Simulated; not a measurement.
**C₃H₇BrSiZn: one molecule under many settings**

How do the results and run time of C₃H₇BrSiZn respond when the settings are drawn wide?

Program: an electronic-structure code, Gaussian basis. Level of theory: the settings change from run to run. These are calculated values, not measurements.

## (1) The relaxed structure

An earlier PBE0-D4 in a triple-zeta def2 set relaxation fixed the geometry.

SMILES `[SiH3][C]1(Br)C[CH2][Zn]1`, 13 atoms, charge 0, spin multiplicity 1.

Atoms are counted from 1 here; the program's logs count them from 0.

Bond lengths: Si1–C2 1.853 Å, Si1–H7 1.491 Å, Si1–H8 1.492 Å, Si1–H9 1.484 Å, C2–Br3 1.979 Å, C2–C4 1.541 Å, C2–Zn6 2.041 Å, C4–C5 1.544 Å, C4–H10 1.098 Å, C4–H11 1.096 Å, C5–Zn6 2.015 Å, C5–H12 1.087 Å, C5–H13 1.089 Å. Angles: C2–Si1–H7 113.3°, C2–Si1–H8 107.6°, C2–Si1–H9 109.7°, H7–Si1–H8 108.3°, H7–Si1–H9 108.5°, H8–Si1–H9 109.3°, Si1–C2–Br3 109.0°, Si1–C2–C4 120.4°, Si1–C2–Zn6 132.4°, Br3–C2–C4 109.6°, Br3–C2–Zn6 100.8°, C4–C2–Zn6 80.9°, C2–C4–C5 113.5°, C2–C4–H10 109.5°, C2–C4–H11 106.6°, C5–C4–H10 110.4°, C5–C4–H11 108.8°, H10–C4–H11 107.8° and more.

Coordinates:

```
Si    0.15685   -2.03850    0.61409
C     0.17972   -0.18593    0.58121
Br    1.80792    0.45403    1.50723
C     0.01026    0.57119   -0.74965
C    -0.56765    1.99304   -0.57947
Zn   -1.17561    1.21817    1.17892
H     1.32526   -2.65589   -0.07698
H    -1.08713   -2.48677   -0.07724
H     0.13486   -2.51476    2.01981
H     0.97382    0.61081   -1.27479
H    -0.68086   -0.02034   -1.36058
H    -1.26713    2.29377   -1.35518
H     0.18970    2.76118   -0.42735
```

## (2) B2GP-PLYP/ANO-RCC-VTZP

Set apart from the defaults: charge +1, multiplicity 2.

The input, in.yaml:

```yaml
crystal:
  periodic: [false, false, false]
  atoms:
    - {symbol: Si, position_ang: [0.156853, -2.038497, 0.614087]}
    - {symbol: C, position_ang: [0.179723, -0.185931, 0.581214]}
    - {symbol: Br, position_ang: [1.807920, 0.454025, 1.507226]}
    - {symbol: C, position_ang: [0.010259, 0.571192, -0.749654]}
    - {symbol: C, position_ang: [-0.567649, 1.993036, -0.579467]}
    - {symbol: Zn, position_ang: [-1.175611, 1.218171, 1.178924]}
    - {symbol: H, position_ang: [1.325263, -2.655887, -0.076983]}
    - {symbol: H, position_ang: [-1.087135, -2.486768, -0.077239]}
    - {symbol: H, position_ang: [0.134858, -2.514764, 2.019808]}
    - {symbol: H, position_ang: [0.973817, 0.610813, -1.274787]}
    - {symbol: H, position_ang: [-0.680863, -0.020340, -1.360578]}
    - {symbol: H, position_ang: [-1.267129, 2.293772, -1.355183]}
    - {symbol: H, position_ang: [0.189695, 2.761177, -0.427348]}
basis:
  gaussian: {orbitals: ANO-RCC-VTZP}
total_charge: 1
magnetization: {spin_polarized: true, initial_magnetization: 1}
hamiltonian: {xc: {name: B2GP-PLYP}}
```

Run with:

```console
$ dft run in.yaml --threads 2 --pin off --events-out ev --progress --plain --max-ram 22528MiB --backend cuda --devices 0, --max-vram 18GiB
```

The program printed:

```text
Functional definition: B2GP-PLYP
  name "B2GP-PLYP"
  cite "Karton, Tarnopolsky, Lamère, Schatz & Martin, J. Phys. Chem. A 112, 12868 (2008) doi:10.1021/jp801805p"
  cite "Becke, Phys. Rev. A 38, 3098 (1988) doi:10.1103/PhysRevA.38.3098"
  cite "Lee, Yang & Parr, Phys. Rev. B 37, 785 (1988) doi:10.1103/PhysRevB.37.785"
  parameter a = 0.65
  parameter c = 0.36
  exchange = (1 - a)*b88_x + a*exact_x
  correlation = (1 - c)*lyp_c + c*(mp2_os + mp2_ss)
1976 factors; integrals over basis functions are off by at most 1.1e-3 eV
mean field evaluation 1: about -130840.5730 eV, gradient 4.8e1 eV
mean field evaluation 2: about -130840.7181 eV, gradient 4.8e1 eV
mean field evaluation 4: about -130851.7409 eV, gradient 6.5e0 eV
mean field evaluation 8: about -130851.9684 eV, gradient 7.4e-1 eV
mean field evaluation 16: about -130852.0445 eV, gradient 1.4e-1 eV
mean field evaluation 32: about -130852.0457 eV, gradient 5.8e-5 eV
mean field -130852.04572185 eV, -4808.7239855758 hartree, gradient 7.3e-6 eV, S^2 0.890530; 2 other end points of the search recorded, 0 dependent functions left out
22 core orbitals not correlated, not the lowest: weight in the atoms' cores, before any rotation towards them, 1.000 or more for the frozen orbitals, at most 0.000 for the correlated occupied ones
reference -130852.04587872 eV, -4808.7239913405 hartree; 30, 29 occupied and 272, 273 virtual orbitals, 1976 factors
second order -52.65864313 eV of doubles, -0.00000000 eV of singles
Total energy: -130871.00299024 eV, -4809.4206523395 hartree
Relativity: scalar
```

Run time: 24 s. Hardware: 1 × H100 (card shared with other runs) with 2 threads of AMD EPYC 7R13, shared host; peak host memory 1.8 GiB.

⟨S²⟩ 0.891. The spin excess of 0.14 shows a contaminated determinant.

## (3) BHLYP/aug-cc-pVDZ

Set apart from the defaults: charge -1, multiplicity 2, coordinates scaled by 1.05, D3(BJ) dispersion, relativity set to scalar.

The input, in.yaml:

```yaml
crystal:
  periodic: [false, false, false]
  atoms:
    - {symbol: Si, position_ang: [0.164696, -2.140422, 0.644791]}
    - {symbol: C, position_ang: [0.188709, -0.195227, 0.610275]}
    - {symbol: Br, position_ang: [1.898316, 0.476727, 1.582587]}
    - {symbol: C, position_ang: [0.010772, 0.599752, -0.787137]}
    - {symbol: C, position_ang: [-0.596032, 2.092688, -0.608440]}
    - {symbol: Zn, position_ang: [-1.234391, 1.279080, 1.237871]}
    - {symbol: H, position_ang: [1.391526, -2.788682, -0.080832]}
    - {symbol: H, position_ang: [-1.141492, -2.611107, -0.081100]}
    - {symbol: H, position_ang: [0.141601, -2.640502, 2.120798]}
    - {symbol: H, position_ang: [1.022508, 0.641354, -1.338526]}
    - {symbol: H, position_ang: [-0.714906, -0.021357, -1.428607]}
    - {symbol: H, position_ang: [-1.330486, 2.408460, -1.422943]}
    - {symbol: H, position_ang: [0.199180, 2.899236, -0.448715]}
basis:
  gaussian: {orbitals: aug-cc-pVDZ}
total_charge: -1
magnetization: {spin_polarized: true, initial_magnetization: 1}
hamiltonian: {xc: {name: BHLYP}, dispersion: d3bj, pseudopotentials: {relativity: scalar}}
```

Run with:

```console
$ dft run in.yaml --threads 2 --pin off --events-out ev --progress --plain --max-ram 22528MiB --backend cpu
```

The program printed:

```text
Functional definition: BHLYP
  name "BHLYP"
  cite "Becke, J. Chem. Phys. 98, 1372 (1993) doi:10.1063/1.464304"
  cite "Becke, Phys. Rev. A 38, 3098 (1988) doi:10.1103/PhysRevA.38.3098"
  cite "Lee, Yang & Parr, Phys. Rev. B 37, 785 (1988) doi:10.1103/PhysRevB.37.785"
  parameter a = 0.5
  exchange = (1 - a)*b88_x + a*exact_x
  correlation = lyp_c
2931 factors; their error is unknown
mean field evaluation 1: about -130603.7520 eV, gradient 3.0e1 eV
mean field evaluation 2: about -130600.4375 eV, gradient 4.1e1 eV
mean field evaluation 4: about -130608.5001 eV, gradient 1.6e0 eV
mean field evaluation 8: about -130608.5306 eV, gradient 1.5e-1 eV
mean field evaluation 16: about -130609.5882 eV, gradient 2.0e-3 eV
mean field -130609.58816765 eV, -4799.8138348027 hartree, gradient 2.5e-5 eV, S^2 0.757725; 0 other end points of the search recorded, 0 dependent functions left out
reference -130609.58841546 eV, -4799.8138439094 hartree; 53, 52 occupied and 201, 202 virtual orbitals, 2931 factors
Total energy: -130610.18904947 eV, -4799.8359168020 hartree
Relativity: scalar
```

Run time: 41 s. Hardware: 2 threads of AMD EPYC 7R13, shared host; peak memory 2 GiB.

⟨S²⟩ 0.758.

## (4) revPBE0/ANO-RCC-VTZP

Options: charge +1, multiplicity 2, relativity set to scalar, the search for lower states set to light.

The input, in.yaml:

```yaml
crystal:
  periodic: [false, false, false]
  atoms:
    - {symbol: Si, position_ang: [0.156853, -2.038497, 0.614087]}
    - {symbol: C, position_ang: [0.179723, -0.185931, 0.581214]}
    - {symbol: Br, position_ang: [1.807920, 0.454025, 1.507226]}
    - {symbol: C, position_ang: [0.010259, 0.571192, -0.749654]}
    - {symbol: C, position_ang: [-0.567649, 1.993036, -0.579467]}
    - {symbol: Zn, position_ang: [-1.175611, 1.218171, 1.178924]}
    - {symbol: H, position_ang: [1.325263, -2.655887, -0.076983]}
    - {symbol: H, position_ang: [-1.087135, -2.486768, -0.077239]}
    - {symbol: H, position_ang: [0.134858, -2.514764, 2.019808]}
    - {symbol: H, position_ang: [0.973817, 0.610813, -1.274787]}
    - {symbol: H, position_ang: [-0.680863, -0.020340, -1.360578]}
    - {symbol: H, position_ang: [-1.267129, 2.293772, -1.355183]}
    - {symbol: H, position_ang: [0.189695, 2.761177, -0.427348]}
basis:
  gaussian: {orbitals: ANO-RCC-VTZP}
total_charge: 1
magnetization: {spin_polarized: true, initial_magnetization: 1}
hamiltonian: {xc: {name: revPBE0}, pseudopotentials: {relativity: scalar}}
scf: {lower_state_search: light}
```

Run with:

```console
$ dft run in.yaml --threads 2 --pin off --events-out ev --progress --plain --max-ram 22528MiB --backend cuda --devices 0, --max-vram 18GiB
```

The program printed, shortened:

```text
Functional definition: revPBE0
  name "revPBE0"
  cite "Zhang & Yang, Phys. Rev. Lett. 80, 890 (1998) doi:10.1103/PhysRevLett.80.890"
  cite "Adamo & Barone, J. Chem. Phys. 110, 6158 (1999) doi:10.1063/1.478522"
  cite "Perdew, Burke & Ernzerhof, Phys. Rev. Lett. 77, 3865 (1996) doi:10.1103/PhysRevLett.77.3865"
[...]
2549 factors; their error is unknown
[...]
mean field -130891.94022150 eV, -4810.1900813963 hartree, gradient 5.6e-5 eV, S^2 0.780494; 2 other end points of the search recorded, 0 dependent functions left out
reference -130891.94027817 eV, -4810.1900834791 hartree; 52, 51 occupied and 272, 273 virtual orbitals, 2549 factors
Total energy: -130891.94027817 eV, -4810.1900834791 hartree
Relativity: scalar
```

Wall time 10 s (1 × H100 (card shared with other runs) with 2 threads of AMD EPYC 7R13, shared host); peak host memory 1.1 GiB.

⟨S²⟩ 0.780.

## (5) PBEsol/aug-cc-pVDZ

Options: unrestricted orbitals, a point charge of 0.50 e beside it, D3(BJ) dispersion.

in.yaml, as its differences from that of step 4:

```diff
@@ -17,6 +17,4 @@
 basis:
-  gaussian: {orbitals: ANO-RCC-VTZP}
-total_charge: 1
-magnetization: {spin_polarized: true, initial_magnetization: 1}
-hamiltonian: {xc: {name: revPBE0}, pseudopotentials: {relativity: scalar}}
-scf: {lower_state_search: light}
+  gaussian: {orbitals: aug-cc-pVDZ, point_charges: [{charge: 0.50, position_ang: [5.475, -0.730, -0.158]}]}
+magnetization: {spin_polarized: true, initial_magnetization: 0}
+hamiltonian: {xc: {name: PBEsol}, dispersion: d3bj}
```

Run with:

```console
$ dft run in.yaml --threads 2 --pin off --events-out ev --progress --plain --max-ram 22528MiB --backend cpu
```

The program printed:

```text
Functional definition: PBEsol
  name "PBEsol"
  cite "Perdew et al., Phys. Rev. Lett. 100, 136406 (2008) doi:10.1103/PhysRevLett.100.136406"
  cite "Perdew, Burke & Ernzerhof, Phys. Rev. Lett. 77, 3865 (1996) doi:10.1103/PhysRevLett.77.3865"
  parent pbesol
  exchange = pbesol_x
  correlation = pbesol_c
2519 factors; their error is unknown
mean field evaluation 1: about -129398.8002 eV, gradient 8.4e1 eV
mean field evaluation 2: about -129087.6463 eV, gradient 2.3e2 eV
mean field evaluation 4: about -129423.6640 eV, gradient 3.9e1 eV
mean field evaluation 8: about -129429.9208 eV, gradient 7.1e-1 eV
mean field evaluation 16: about -129429.8415 eV, gradient 3.4e-4 eV
mean field -129429.84145409 eV, -4756.4589427404 hartree, gradient 2.2e-5 eV, S^2 0.000000; 0 other end points of the search recorded, 0 dependent functions left out
reference -129429.84156388 eV, -4756.4589467751 hartree; 52, 52 occupied and 202, 202 virtual orbitals, 2519 factors
Total energy: -129430.02681640 eV, -4756.4657546796 hartree
```

Wall time 17 s (2 threads of AMD EPYC 7R13, shared host).

⟨S²⟩ 0.000.

## (6) wB97X-V/cc-pVTZ

Set apart from the defaults: charge +1, multiplicity 2, restricted open-shell orbitals, atoms shaken by 0.03 Å, relativity set to scalar.

The input, in.yaml:

```yaml
crystal:
  periodic: [false, false, false]
  atoms:
    - {symbol: Si, position_ang: [0.145303, -2.033876, 0.628388]}
    - {symbol: C, position_ang: [0.147316, -0.247213, 0.632508]}
    - {symbol: Br, position_ang: [1.780380, 0.452014, 1.520035]}
    - {symbol: C, position_ang: [0.027396, 0.535736, -0.724551]}
    - {symbol: C, position_ang: [-0.542800, 2.020796, -0.596428]}
    - {symbol: Zn, position_ang: [-1.157015, 1.289304, 1.144833]}
    - {symbol: H, position_ang: [1.282488, -2.645518, -0.107907]}
    - {symbol: H, position_ang: [-1.038187, -2.505484, -0.092939]}
    - {symbol: H, position_ang: [0.146837, -2.487070, 2.045764]}
    - {symbol: H, position_ang: [0.991988, 0.620213, -1.261947]}
    - {symbol: H, position_ang: [-0.712519, -0.091812, -1.297740]}
    - {symbol: H, position_ang: [-1.232085, 2.288278, -1.322710]}
    - {symbol: H, position_ang: [0.174276, 2.692145, -0.411680]}
basis:
  gaussian: {orbitals: cc-pVTZ}
total_charge: 1
magnetization: {spin_polarized: false, initial_magnetization: 1}
hamiltonian: {xc: {name: wB97X-V}, pseudopotentials: {relativity: scalar}}
output: {forces: true}
```

Run with:

```console
$ dft run in.yaml --threads 2 --pin off --events-out ev --progress --plain --max-ram 22528MiB --backend cuda --devices 0, --max-vram 18GiB
```

The program printed, shortened:

```text
Functional definition: wB97X-V
  name "wB97X-V"
  cite "Mardirossian & Head-Gordon, Phys. Chem. Chem. Phys. 16, 9904 (2014) doi:10.1039/C3CP54374A"
  cite "Becke, J. Chem. Phys. 107, 8554 (1997) doi:10.1063/1.475007"
  cite "Vydrov & Van Voorhis, J. Chem. Phys. 133, 244103 (2010) doi:10.1063/1.3521275"
[...]
      + integral(e_c_pw_opposite_spin*poly(b97_u_opposite, cos0, cos1)) + vv10(b, c)
2181 factors; their error is unknown
421 factors; integrals over basis functions are off by at most 2.6e-5 eV
[...]
mean field -130595.22048696 eV, -4799.2858322761 hartree, gradient 2.7e-5 eV, S^2 0.750000; 2 other end points of the search recorded, 0 dependent functions left out
[...]
reference -130595.22048448 eV, -4799.2858321848 hartree; 52, 51 occupied and 281, 282 virtual orbitals, 2181 factors
Total energy: -130595.22048448 eV, -4799.2858321848 hartree
Relativity: scalar
[...]
Atom 3 at     0.027396     0.535736    -0.724551 Å, force    -0.801076    -0.225449    -0.869531 eV/Å
Atom 4 at    -0.542800     2.020796    -0.596428 Å, force    -1.247275    -4.706239     1.420461 eV/Å
Atom 5 at    -1.157015     1.289304     1.144833 Å, force    -0.524871     0.913649     0.472158 eV/Å
Atom 6 at     1.282488    -2.645518    -0.107907 Å, force     0.218725     0.528748     0.050007 eV/Å
Atom 7 at    -1.038187    -2.505484    -0.092939 Å, force    -0.480141     0.123565    -0.069684 eV/Å
Atom 8 at     0.146837    -2.487070     2.045764 Å, force     0.000256     0.081313    -0.165017 eV/Å
Atom 9 at     0.991988     0.620213    -1.261947 Å, force    -0.338296    -0.533707     0.316673 eV/Å
Atom 10 at    -0.712519    -0.091812    -1.297740 Å, force     0.766609     0.758114     0.086681 eV/Å
Atom 11 at    -1.232085     2.288278    -1.322710 Å, force    -1.393117     0.449168    -1.231694 eV/Å
Atom 12 at     0.174276     2.692145    -0.411680 Å, force     2.733524     2.706688     0.770444 eV/Å
Dipole moment:    -0.688243     0.237681    -0.180375 e Å
```

Wall time 23 s (1 × H100 (card shared with other runs) with 2 threads of AMD EPYC 7R13, shared host); peak host memory 1.3 GiB.

Largest force 5.072 eV/Å.

## (7) PBE/aug-pcseg-2

This run has D3(BJ) dispersion.

The input, in.yaml:

```yaml
crystal:
  periodic: [false, false, false]
  atoms:
    - {symbol: Si, position_ang: [0.156853, -2.038497, 0.614087]}
    - {symbol: C, position_ang: [0.179723, -0.185931, 0.581214]}
    - {symbol: Br, position_ang: [1.807920, 0.454025, 1.507226]}
    - {symbol: C, position_ang: [0.010259, 0.571192, -0.749654]}
    - {symbol: C, position_ang: [-0.567649, 1.993036, -0.579467]}
    - {symbol: Zn, position_ang: [-1.175611, 1.218171, 1.178924]}
    - {symbol: H, position_ang: [1.325263, -2.655887, -0.076983]}
    - {symbol: H, position_ang: [-1.087135, -2.486768, -0.077239]}
    - {symbol: H, position_ang: [0.134858, -2.514764, 2.019808]}
    - {symbol: H, position_ang: [0.973817, 0.610813, -1.274787]}
    - {symbol: H, position_ang: [-0.680863, -0.020340, -1.360578]}
    - {symbol: H, position_ang: [-1.267129, 2.293772, -1.355183]}
    - {symbol: H, position_ang: [0.189695, 2.761177, -0.427348]}
basis:
  gaussian: {orbitals: aug-pcseg-2}
hamiltonian: {xc: {name: PBE}, dispersion: d3bj}
output: {forces: true}
```

The command is unchanged.

The program printed, shortened:

```text
Functional definition: PBE
  name "PBE"
  cite "Perdew, Burke & Ernzerhof, Phys. Rev. Lett. 77, 3865 (1996) doi:10.1103/PhysRevLett.77.3865"
  parent pbe
[...]
2300 factors; their error is unknown
[...]
mean field -129544.99485415 eV, -4760.6907521387 hartree, gradient 3.1e-5 eV, S^2 0.000000; 0 other end points of the search recorded, 0 dependent functions left out
[...]
reference -129544.99493933 eV, -4760.6907552691 hartree; 52, 52 occupied and 437, 437 virtual orbitals, 2300 factors
Total energy: -129545.40596147 eV, -4760.7058600540 hartree
Atom 0 at     0.156853    -2.038497     0.614087 Å, force    -0.020966    -0.093987     0.011422 eV/Å
Atom 1 at     0.179723    -0.185931     0.581214 Å, force     0.004096    -0.124499    -0.072162 eV/Å
Atom 2 at     1.807920     0.454025     1.507226 Å, force     0.294633     0.099794     0.186963 eV/Å
Atom 3 at     0.010259     0.571192    -0.749654 Å, force    -0.148441     0.013722     0.064836 eV/Å
Atom 4 at    -0.567649     1.993036    -0.579467 Å, force     0.045713     0.052007    -0.083415 eV/Å
Atom 5 at    -1.175611     1.218171     1.178924 Å, force    -0.220667     0.068682     0.190825 eV/Å
Atom 6 at     1.325263    -2.655887    -0.076983 Å, force     0.124007    -0.063833    -0.072684 eV/Å
Atom 7 at    -1.087135    -2.486768    -0.077239 Å, force    -0.123464    -0.042806    -0.070296 eV/Å
Atom 8 at     0.134858    -2.514764     2.019808 Å, force    -0.001225    -0.044700     0.138756 eV/Å
Atom 9 at     0.973817     0.610813    -1.274787 Å, force     0.196098     0.015109    -0.079378 eV/Å
Atom 10 at    -0.680863    -0.020340    -1.360578 Å, force    -0.125748    -0.118316    -0.119350 eV/Å
Atom 11 at    -1.267129     2.293772    -1.355183 Å, force    -0.160347     0.071889    -0.137783 eV/Å
Atom 12 at     0.189695     2.761177    -0.427348 Å, force     0.136312     0.166940     0.042265 eV/Å
Dipole moment:    -0.457249     0.224285    -0.047655 e Å
```

Run time: 6.5 s. Hardware: 1 × H100 (card shared with other runs) with 2 threads of AMD EPYC 7R13, shared host; peak host memory 1.1 GiB.

Largest force 0.363 eV/Å, dipole 2.46 D.

## (8) wB97X-V/ANO-RCC-VTZP

Set apart from the defaults: charge +1, multiplicity 2, atoms shaken by 0.08 Å, relativity set to none.

The input, in.yaml:

```yaml
crystal:
  periodic: [false, false, false]
  atoms:
    - {symbol: Si, position_ang: [0.148437, -2.075550, 0.651652]}
    - {symbol: C, position_ang: [0.203032, -0.119414, 0.501576]}
    - {symbol: Br, position_ang: [1.840267, 0.497811, 1.502029]}
    - {symbol: C, position_ang: [0.062576, 0.672717, -0.741803]}
    - {symbol: C, position_ang: [-0.534399, 2.079787, -0.664108]}
    - {symbol: Zn, position_ang: [-1.090812, 1.233017, 1.081944]}
    - {symbol: H, position_ang: [1.374798, -2.685110, 0.001756]}
    - {symbol: H, position_ang: [-1.158676, -2.526380, 0.019115]}
    - {symbol: H, position_ang: [0.068045, -2.435838, 1.912614]}
    - {symbol: H, position_ang: [1.110646, 0.599298, -1.396116]}
    - {symbol: H, position_ang: [-0.710057, -0.023609, -1.394710]}
    - {symbol: H, position_ang: [-1.205994, 2.313743, -1.295284]}
    - {symbol: H, position_ang: [0.284984, 2.702839, -0.387677]}
basis:
  gaussian: {orbitals: ANO-RCC-VTZP}
total_charge: 1
magnetization: {spin_polarized: true, initial_magnetization: 1}
hamiltonian: {xc: {name: wB97X-V}, pseudopotentials: {relativity: none}}
output: {forces: true}
```

The command is unchanged.

The program printed, shortened:

```text
Functional definition: wB97X-V
  name "wB97X-V"
  cite "Mardirossian & Head-Gordon, Phys. Chem. Chem. Phys. 16, 9904 (2014) doi:10.1039/C3CP54374A"
  cite "Becke, J. Chem. Phys. 107, 8554 (1997) doi:10.1063/1.475007"
  cite "Vydrov & Van Voorhis, J. Chem. Phys. 133, 244103 (2010) doi:10.1063/1.3521275"
[...]
      + integral(e_c_pw_opposite_spin*poly(b97_u_opposite, cos0, cos1)) + vv10(b, c)
2409 factors; their error is unknown
553 factors; integrals over basis functions are off by at most 4.0e-5 eV
[...]
mean field -128704.39308699 eV, -4729.7992069758 hartree, gradient 3.5e-5 eV, S^2 0.789638; 2 other end points of the search recorded, 0 dependent functions left out
[...]
reference -128704.39308418 eV, -4729.7992068725 hartree; 52, 51 occupied and 272, 273 virtual orbitals, 2409 factors
WARN: the results are in doubt because the basis set is contracted for relativity, which is off
[...]
Atom 3 at     0.062576     0.672717    -0.741803 Å, force     0.672106    -3.020792    -6.101331 eV/Å
Atom 4 at    -0.534399     2.079787    -0.664108 Å, force     5.066775    -3.444419     5.971910 eV/Å
Atom 5 at    -1.090812     1.233017     1.081944 Å, force    -1.093548     1.273764     0.982761 eV/Å
Atom 6 at     1.374798    -2.685110     0.001756 Å, force    -0.495650     0.579990     0.097349 eV/Å
Atom 7 at    -1.158676    -2.526380     0.019115 Å, force     0.649667     0.359142    -0.021533 eV/Å
Atom 8 at     0.068045    -2.435838     1.912614 Å, force    -0.054644    -0.845912     4.375055 eV/Å
Atom 9 at     1.110646     0.599298    -1.396116 Å, force    -2.505931     0.363485     1.677310 eV/Å
Atom 10 at    -0.710057    -0.023609    -1.394710 Å, force     1.745235     1.687175     1.340504 eV/Å
Atom 11 at    -1.205994     2.313743    -1.295284 Å, force    -4.699028     1.931042    -4.576790 eV/Å
Atom 12 at     0.284984     2.702839    -0.387677 Å, force     0.050974     1.315600     0.088843 eV/Å
Dipole moment:    -0.759677     0.102666    -0.207689 e Å
In doubt: the basis set is contracted for relativity, which is off
```

Wall time 28 s (1 × H100 (card shared with other runs) with 2 threads of AMD EPYC 7R13, shared host); peak host memory 1.6 GiB.

Largest force 8.556 eV/Å, ⟨S²⟩ 0.790. The log holds a warning on this run.

[end of part 1 of 2]
